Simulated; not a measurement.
# GaP: a relaxation, part 3 of 3

Aim: for GaP, relax the bulk, then relax bulk Ag.

DFT LDA, scalar-relativistic, plane waves, PAW. Earlier steps stand in the parts before.

## (9) Relaxing cell and atoms (Ag)

File input.yaml:

```yaml
crystal:
  lattice:
    - [0.0, 2.0026471522, 2.0026471522]
    - [2.0026471522, 0.0, 2.0026471522]
    - [2.0026471522, 2.0026471522, 0.0]
  atoms:
    - { symbol: Ag, position: [0.0, 0.0, 0.0] }
basis:
  ecutwfc: 420
kpoints:
  mp_grid: { grid: [18, 18, 18] }
hamiltonian:
  xc: lda
scf:
  occupations: { method: gaussian, width: 0.1 }
output:
  forces: true
  stress: true
  eigenvalues: true
relax:
  adjacent_minimum: "off"
  f_tol: 0.005
  max_steps: 80
  cell: { stress_tol: 0.05 }
```

On the command line:

```
dft run input.yaml --threads 4 --pin off --max-ram 8192MiB --backend cpu --events-out ev --progress --plain --runs-dir out
```

What it wrote:

```text
Warning: RAYON_NUM_THREADS=4 ignored (pool sized by the plan → 4); use --threads N
Engine: dft, x86_64-unknown-linux-gnu
Pseudopotentials: kind: paw
Pseudopotential: Ag, paw, valence charge 19, recommended cutoff 420 eV (normal), Ag.paw
Functional definition: SPW92
  exchange = slater_x
  correlation = pw_c
Crystal: 1 atoms, lattice volume = 16.064 Å³
Basis set: ecut = 420 eV, 331 PW (Γ)
Bands: 14, of which v1, the nominal top of the filled ones, is band 10 counted from 1 (9 counted from 0)
Symmetry: 48 space group operations
Space group: Fm-3m (ITA 225), of the structure as read, at distance tolerance 2.5e-5 Å
k-points: 195 of 5832
Non-local potential: Ag, projectors of the file, l = 0: 3, l = 1: 2, l = 2: 2, l = 3: 1
PAW form: soft (Blöchl's): semilocal exchange-correlation on the pseudo side does not see the compensation charge
PAW frozen core: Ag, regenerated for the run's functional, and the local potential with it (the file was generated under x = pbe(κ = 0.804, μ = 0.2195149727645171), c = pbe(β = 0.06672455060314922))
PAW one-centre angular grid: Ag, 590 points (default); XC on 64 Gauss nodes
Initial density: superposition of atomic densities (neutral atoms: chi_scale 0, normalization atom), corrected by the library's trained network
Initial wavefunctions: pseudopotential atomic-orbital guess
Functional: x = slater, c = lda
SCF iter   1: F=—  HF=-7458.163486 eV  |F-HF|=—  |Δ(HF+E_count)|=         —  Δρ=1.36e-2  dr2=2.45e-2  ethr=1.77e-3  ⟨swp⟩=4.5  Hψ=13544  notcnv=0
preconditioner: auto → none  [insulator: Δε(μ)=0.156 eV  Ē_g=16.692 eV  σ=0.100 eV  W_gap=0.62  n_scr=8 (ndim 8)  ℏωp=30.7 eV  f_vac=0.000  D(μ)=0.20/eV (n_scr^D=0)  ε∞_Penn≈4.4]
SCF iter   2: F=—  HF=-7458.156686 eV  |F-HF|=—  |Δ(HF+E_count)|=   6.80e-3  Δρ=6.55e-3  dr2=4.06e-3  ethr=1.29e-4  ⟨swp⟩=2.7  Hψ=6626  notcnv=0  defer=79
SCF iter   3: F=—  HF=-7458.155405 eV  |F-HF|=—  |Δ(HF+E_count)|=   1.28e-3  Δρ=2.05e-3  dr2=1.34e-4  ethr=2.14e-5  ⟨swp⟩=2.1  Hψ=3775  notcnv=0  defer=79
SCF iter   4: F=—  HF=-7458.155358 eV  |F-HF|=—  |Δ(HF+E_count)|=   4.65e-5  Δρ=1.29e-4  dr2=2.19e-6  ethr=7.08e-7  ⟨swp⟩=2.0  Hψ=2990  notcnv=0  defer=79
SCF iter   5: F=—  HF=-7458.155368 eV  |F-HF|=—  |Δ(HF+E_count)|=   9.71e-6  Δρ=1.65e-5  dr2=2.91e-8  ethr=1.15e-8  ⟨swp⟩=2.0  Hψ=3699  notcnv=0  defer=79
SCF iter   6: F=-7458.155368 eV  HF=-7458.155368 eV  |F-HF|=3.19e-10  |Δ(HF+E_count)|=   6.82e-9  Δρ=1.92e-6  dr2=4.07e-10  ethr=1.53e-10  ⟨swp⟩=3.2  Hψ=9226  notcnv=0
SCF 1 converged in 6 iterations: F = -7458.155368 eV  dr2 = 4.07e-10
relax step   1: F+E_penalty+E_count = -7458.15536819 eV  Δ(F+E_penalty+E_count) = +0.000e0 eV  max|allowed force component| = 0.000e0 eV/Å  Δτ_max = 0.0000 Å  P = -0.362 GPa  Ω = 16.064 Å³  (6 SCF iters, dr2 threshold 1.00e-7 eV, accepted)
Crystal: 1 atoms, lattice volume = 15.989 Å³
Initial density: handed on by an earlier stage of this run
Initial wavefunctions: those handed on with the density
iter 1 solved again at ethr=1.79e-7 eV; its pass at ethr=3.10e-3 eV (dr2=3.40e-5 eV) is discarded
SCF iter   1: F=—  HF=-7458.155409 eV  |F-HF|=—  |Δ(HF+E_count)|=         —  Δρ=4.84e-4  dr2=4.05e-5  ethr=1.79e-7  ⟨swp⟩=2.2  Hψ=16996  notcnv=0
preconditioner: auto → none  [insulator: Δε(μ)=0.186 eV  Ē_g=16.837 eV  σ=0.100 eV  W_gap=0.67  n_scr=8 (ndim 8)  ℏωp=30.8 eV  f_vac=0.000  D(μ)=0.19/eV (n_scr^D=0)  ε∞_Penn≈4.3]
SCF iter   2: F=—  HF=-7458.155399 eV  |F-HF|=—  |Δ(HF+E_count)|=   1.02e-5  Δρ=2.87e-4  dr2=6.73e-6  ethr=1.79e-7  ⟨swp⟩=2.0  Hψ=3839  notcnv=0
SCF iter   3: F=—  HF=-7458.155397 eV  |F-HF|=—  |Δ(HF+E_count)|=   2.20e-6  Δρ=8.32e-5  dr2=5.01e-7  ethr=3.54e-8  ⟨swp⟩=2.3  Hψ=4073  notcnv=0
SCF iter   4: F=-7458.155396 eV  HF=-7458.155396 eV  |F-HF|=3.33e-10  |Δ(HF+E_count)|=   1.77e-7  Δρ=6.66e-6  dr2=2.28e-9  ethr=5.26e-10  ⟨swp⟩=3.9  Hψ=7799  notcnv=0
SCF 2 converged in 4 iterations: F = -7458.155396 eV  dr2 = 2.28e-9
relax step   2: F+E_penalty+E_count = -7458.15539640 eV  Δ(F+E_penalty+E_count) = -2.821e-5 eV  max|allowed force component| = 0.000e0 eV/Å  Δτ_max = 0.0000 Å  P = +0.289 GPa  Ω = 15.989 Å³  energy of the carried Pulay correction = +1.031e-5 eV  (4 SCF iters, dr2 threshold 1.00e-7 eV, accepted)
Crystal: 1 atoms, lattice volume = 16.022 Å³
iter 1 solved again at ethr=3.47e-8 eV; its pass at ethr=3.10e-3 eV (dr2=6.60e-6 eV) is discarded
SCF iter   1: F=—  HF=-7458.155424 eV  |F-HF|=—  |Δ(HF+E_count)|=         —  Δρ=2.14e-4  dr2=7.96e-6  ethr=3.47e-8  ⟨swp⟩=2.2  Hψ=16999  notcnv=0
preconditioner: auto → none  [insulator: Δε(μ)=0.191 eV  Ē_g=16.822 eV  σ=0.100 eV  W_gap=0.68  n_scr=8 (ndim 8)  ℏωp=30.8 eV  f_vac=0.000  D(μ)=0.19/eV (n_scr^D=0)  ε∞_Penn≈4.3]
SCF iter   2: F=—  HF=-7458.155422 eV  |F-HF|=—  |Δ(HF+E_count)|=   2.01e-6  Δρ=1.26e-4  dr2=1.32e-6  ethr=3.47e-8  ⟨swp⟩=2.0  Hψ=3835  notcnv=0
SCF iter   3: F=-7458.155421 eV  HF=-7458.155421 eV  |F-HF|=4.29e-8  |Δ(HF+E_count)|=   4.35e-7  Δρ=3.56e-5  dr2=9.29e-8  ethr=5.26e-10  ⟨swp⟩=2.8  Hψ=10037  notcnv=0
SCF 3 converged in 3 iterations: F = -7458.155421 eV  dr2 = 9.29e-8
relax step   3: F+E_penalty+E_count = -7458.15542143 eV  Δ(F+E_penalty+E_count) = -2.503e-5 eV  max|allowed force component| = 0.000e0 eV/Å  Δτ_max = 0.0000 Å  P = -0.001 GPa  Ω = 16.022 Å³  energy of the carried Pulay correction = +5.740e-6 eV  (3 SCF iters, dr2 threshold 1.00e-7 eV, accepted)
Initial wavefunctions: pseudopotential atomic-orbital guess (no wavefunctions were taken with the density)
iter 1 solved again at ethr=1.43e-7 eV; its pass at ethr=3.10e-3 eV (dr2=2.72e-5 eV) is discarded
SCF iter   1: F=—  HF=-7458.155419 eV  |F-HF|=—  |Δ(HF+E_count)|=         —  Δρ=3.38e-5  dr2=8.75e-8  ethr=1.43e-7  ⟨swp⟩=2.4  Hψ=19903  notcnv=0
preconditioner: auto → none  [insulator: Δε(μ)=0.191 eV  Ē_g=16.820 eV  σ=0.100 eV  W_gap=0.68  n_scr=8 (ndim 8)  ℏωp=30.8 eV  f_vac=0.000  D(μ)=0.19/eV (n_scr^D=0)  ε∞_Penn≈4.3]
SCF iter   2: F=—  HF=-7458.155415 eV  |F-HF|=—  |Δ(HF+E_count)|=   3.98e-6  Δρ=1.64e-5  dr2=1.58e-8  ethr=4.61e-10  ⟨swp⟩=2.0  Hψ=3739  notcnv=0
SCF iter   3: F=—  HF=-7458.155415 eV  |F-HF|=—  |Δ(HF+E_count)|=   3.00e-9  Δρ=5.45e-6  dr2=4.26e-9  ethr=8.33e-11  ⟨swp⟩=2.0  Hψ=4551  notcnv=0
SCF iter   4: F=—  HF=-7458.155415 eV  |F-HF|=—  |Δ(HF+E_count)|=   1.35e-9  Δρ=7.65e-7  dr2=3.96e-11  ethr=2.24e-11  ⟨swp⟩=2.1  Hψ=3779  notcnv=0
SCF iter   5: F=-7458.155415 eV  HF=-7458.155415 eV  |F-HF|=0.00e0  |Δ(HF+E_count)|=  1.00e-11  Δρ=5.30e-8  dr2=2.09e-13  ethr=1.00e-12  ⟨swp⟩=4.8  Hψ=9440  notcnv=0
SCF 4 converged in 5 iterations: F = -7458.155415 eV  dr2 = 2.09e-13
relax step   4: F+E_penalty+E_count = -7458.15541522 eV  Δ(F+E_penalty+E_count) = +6.207e-6 eV  max|allowed force component| = 0.000e0 eV/Å  Δτ_max = 0.0000 Å  P = -0.001 GPa  Ω = 16.022 Å³  stress off target by 1.09e-3 GPa  SCF on the basis re-selected at this cell (its energy is not comparable with the rows above)  (5 SCF iters)
basis re-selected at this cell: Δ(F+E_penalty+E_count) = +6.207e-6 eV, ΔP = +0.000 GPa vs the last step (what re-selecting the basis moved, of the pressure what is left beyond the Pulay correction that the steps carried, after the strain that the cell walked since its last selection, with what the two solves' SCF thresholds leave and, on support functions, any second-order correction that the steps lacked; it is no measure of the basis error at this ecutwfc). This SCF's stress stands 1.09e-3 GPa from its target on what of the cell is left free (relax.cell.stress_tol is 5.00e-2 GPa) and its largest allowed force component is 0.00e0 eV/Å (relax.f_tol is 5.00e-3 eV/Å): within both
SCF converged after 5 iterations
Free energy (F): -7458.155415 eV
Harris-Foulkes:  -7458.155415 eV  (|F-HF|=0.00e0)
Internal energy: -7458.154459 eV  (E = F + TS)
E sigma→0 (E₀):  -7458.154937 eV
Entropy (-TS):   -0.000956 eV (-0.956 meV/atom)
Fermi energy:    18.382489 eV
--- Per-component energies (eV) ---
  E_band       = -215.944103
  E_kinetic    = 528.355740
  E_local      = -2100.213467  (includes V_loc(G=0)·N_el)
  E_nonlocal   = 86.197110
  E_hartree    = 958.981237
  E_xc         = -184.326871
  E_vxc        = -235.450463  (∫ρ·V_xc dr)
  E_paw        = -3770.059263  (= ΣΔE_a)
  E_vpaw       = -412.795715  (= ΣTr[D̂ρ^β])
  E_aug_tail   = 0.000244  (compensation charges beyond the density's cutoff)
  E_ewald      = -2977.813996
  E_core_change = 0.724807  (= ΣΔE_core)
  E_smearing   = -0.000956  (= −TS)
  E_closure    = 0.000000  (closes the sum)
  Σ components = -7458.155415   (vs F -7458.155415, Δ=0.00e0)
--- Forces (eV/Å), atoms counted from 1 ---
  atom   1  Ag    -0.00000000    -0.00000000     0.00000000
  max |Σ_I F_I| component: 2.47e-32 eV/Å
--- Stress (GPa, compression-positive) ---
       -0.001088      -0.000000      -0.000000
       -0.000000      -0.001088      -0.000000
       -0.000000      -0.000000      -0.001088
  P = ⅓ Tr σ = -0.0011 GPa (-0.011 kbar)
--- Band table (eV; the first three rows and the last of 195) ---
  k-point 0: bands = ["-73.4985", "-36.9314", "-36.9314", "-36.9314", "10.0771", "13.4253", "13.4253", "13.4253", "14.6052", "14.6052", "34.4106", "38.2713", "38.2713", "38.2713"]
  k-point 1: bands = ["-73.4978", "-36.9379", "-36.9324", "-36.9324", "10.1793", "13.3990", "13.4556", "13.4556", "14.5929", "14.5929", "34.4589", "37.4803", "38.3384", "38.3384"]
  k-point 2: bands = ["-73.4958", "-36.9564", "-36.9351", "-36.9351", "10.4749", "13.3363", "13.5346", "13.5346", "14.5685", "14.5685", "34.3778", "36.0178", "38.5146", "38.5146"]
  k-point 194: bands = ["-73.4673", "-37.0832", "-37.0623", "-37.0136", "12.3761", "12.8187", "13.4034", "14.6343", "15.7401", "23.8620", "25.2887", "25.6784", "27.0525", "40.6131"]
--- Relaxed structure (3 steps of the walk, 3 accepted, 1 SCFs on fresh bases) ---
  F+E_penalty+E_count = -7458.15541522 eV   max|allowed force component| = 0.000e0 eV/Å   (the final SCF, on the basis selected at the relaxed cell)
  cell:  # Å, volume = 16.0219 Å³
    - [1.0190744065791179e-34, 2.0009107568546676, 2.0009107568546676]
    - [2.0009107568546676, 9.235361809623256e-35, 2.0009107568546676]
    - [2.0009107568546676, 2.0009107568546676, 2.2292252643918207e-35]
  atoms:
    - { symbol: Ag, position: [0.0, 0.0, 0.0] }
```

Wall time 8.7 s (4 threads of AMD EPYC (Zen 3), shared host); peak memory 0.35 GiB.

Relaxation path:

```
step  energy from step 1 (eV/cell)  largest force component (eV/Å)  pressure (GPa)  volume (Å³)
   1                        0.0000                          0.0000           -0.36        16.06
   2                        0.0000                          0.0000            0.29        15.99
   3                       -0.0001                          0.0000            0.00        16.02
   4                        0.0000                          0.0000            0.00        16.02
```

Step 1 is the start. Step 4 repeats the geometry before it on a plane-wave basis chosen anew for that cell, so its energy need not be comparable with the rows above.

Lengths and angles in the start's conventional setting:

|  | before | after | change |
| --- | --- | --- | --- |
| a (Å) | 4.005 | 4.002 | -0.1 % |
| b (Å) | 4.005 | 4.002 | -0.1 % |
| c (Å) | 4.005 | 4.002 | -0.1 % |
| volume (Å³/atom) | 16.06 | 16.02 | -0.3 % |
| shortest distance (Å) | 2.832 | 2.830 | -0.1 % |
| space group (0.01 Å) | Fm-3m | Fm-3m | same |

Forces and stress were held to the start's 48 operations: a distortion of lower symmetry was not tested.

## (10) A further run, with the input changed

File input.yaml:

```yaml
crystal:
  lattice:
    - [0.0, 2.0009107569, 2.0009107569]
    - [2.0009107569, 0.0, 2.0009107569]
    - [2.0009107569, 2.0009107569, 0.0]
  atoms:
    - { symbol: Ag, position: [0.0, 0.0, 0.0], spin: 0.2 }
basis:
  ecutwfc: 420
kpoints:
  mp_grid: { grid: [18, 18, 18] }
hamiltonian:
  xc: lda
scf:
  occupations: { method: gaussian, width: 0.1 }
  convergence: { dr2_threshold: 0.0001 }
output:
  forces: true
  eigenvalues: true
  stress: true
magnetization:
  spin_polarized: true
```

On the command line:

```
dft run input.yaml --threads 4 --pin off --max-ram 8192MiB --backend cpu --events-out ev --progress --plain --runs-dir out
```

What it wrote (excerpt; [...] marks lines left out):

```text
Warning: scf.convergence.dr2_threshold = 1e-4 eV is looser than this run's default, which is 1e-7 eV or tighter. The error in the forces grows as the threshold's square root, so leave the key out unless less accurate forces are enough
Warning: output.stress: scf.convergence.dr2_threshold = 1e-4 eV is looser than the 1e-10 eV advised for a printed stress (1e-10 eV for each atom of the cell: 1). What an SCF threshold leaves in a stress goes as its square root, and in the free energy as the threshold itself, and one [...]
Warning: RAYON_NUM_THREADS=4 ignored (pool sized by the plan → 4); use --threads N
[...]
[... 3 set-up lines as earlier in the session ...]
[...]
Crystal: 1 atoms, lattice volume = 16.022 Å³
Basis set: ecut = 420 eV, 331 PW (Γ)
[...]
WARN: the starting moments were not kept: the SCF closed with an absolute magnetisation of 4.3e-6 μB, where they sum to 0.2 μB in size (1 site). That is at most 0.1 of that sum. Measured as dr2_m measures the in/out step, that magnetisation stands 2.5e-11 eV from none, at or under the [...]
Magnetization: -0.0000 μB (9.5000 up, 9.5000 down)
Absolute magnetization: 0.0000 μB (∫|ρ↑−ρ↓|, with the PAW one-centre terms)
Spin contamination: 0.0000 ħ² per cell (⟨S²⟩ above its minimum at these occupations)
Per-site moments (μB) at R_I (Å): [(-4.84307904733004e-7, 1.1672574909213056)]
Free energy (F): -7458.155415 eV
[...]
E sigma→0 (E₀):  -7458.154937 eV
Entropy (-TS):   -0.000956 eV (-0.956 meV/atom)
Fermi energy:    18.382483 eV
[...]
--- Forces (eV/Å), atoms counted from 1 ---
  atom   1  Ag    -0.00000000    -0.00000000     0.00000000
[...]
--- Stress (GPa, compression-positive) ---
       -0.004645       0.000000      -0.000000
        0.000000      -0.004645       0.000000
       -0.000000       0.000000      -0.004645
  P = ⅓ Tr σ = -0.0046 GPa (-0.046 kbar)
--- Band table (eV; the first three rows and the last of 390) ---
  k-point 0 ↑: bands = ["-73.4985", "-36.9314", "-36.9314", "-36.9314", "10.0771", "13.4253", "13.4253", "13.4253", "14.6052", "14.6052", "34.4106", "38.2713", "38.2713", "38.2713"]
[...]
```

Wall time 6.3 s (4 threads of AMD EPYC (Zen 3), shared host); peak memory 0.34 GiB.

## (11) Checking the result

The program finished normally, with warnings (force scf threshold loose, seeded moment not kept, stress scf threshold loose). Its log warns: «scf.convergence.dr2_threshold = 1e-4 eV is looser than this run's default, which is 1e-7 eV or tighter. The error in the forces grows as the threshold's square root ...»

The threshold asked is loose, but the program put off the close and ended at dr2 = 1.8e-12, so little accuracy was lost here.

The way back: delete scf.convergence.dr2_threshold (the default then holds).

```tsv
run	ending	energy change	pressure (GPa)	gap (eV)	force (eV/Å)	cycles	time
step 9	converged	0	0.0	0.00	0.00	-	8.7 s
altered	converged	0.0 meV/atom	0.0	0.00	0.00	14	6.3 s
```

With the changed spin polarisation and convergence setting the energy stays within 0.5 meV/atom: no moment survives, so both runs end on the same non-magnetic state.

## (12) Results

This closing draws on all 3 parts. Changes of volume or cell count from the first structure of part 1.

| quantity | value |
| --- | --- |
| bulk: relaxed cell (conventional) | a = 5.391 Å, b = 5.391 Å, c = 5.391 Å, α = 90.00°, β = 90.00°, γ = 90.00° |
| bulk: space group (0.01 Å) | F-43m (No. 216) |
| bulk: volume | 19.59 Å³/atom |
| bulk: formation energy (elements from runs with the same settings, not shown) | -0.41 eV/atom |

The bulk's relaxed volume is 3.3 % smaller than at the start. Measured lattice constant a of GaP: 5.4505 Å (quoted in “Selective Growth of GaP Crystals on CMOS-Compatible Si Nanotip Wafers by Gas Source Molecular Beam Epitaxy”, 2024, pmc:10995952). This calculation gives 5.391 Å (-1.1 %). That is the cell relaxed with LDA, without thermal expansion or zero-point motion.
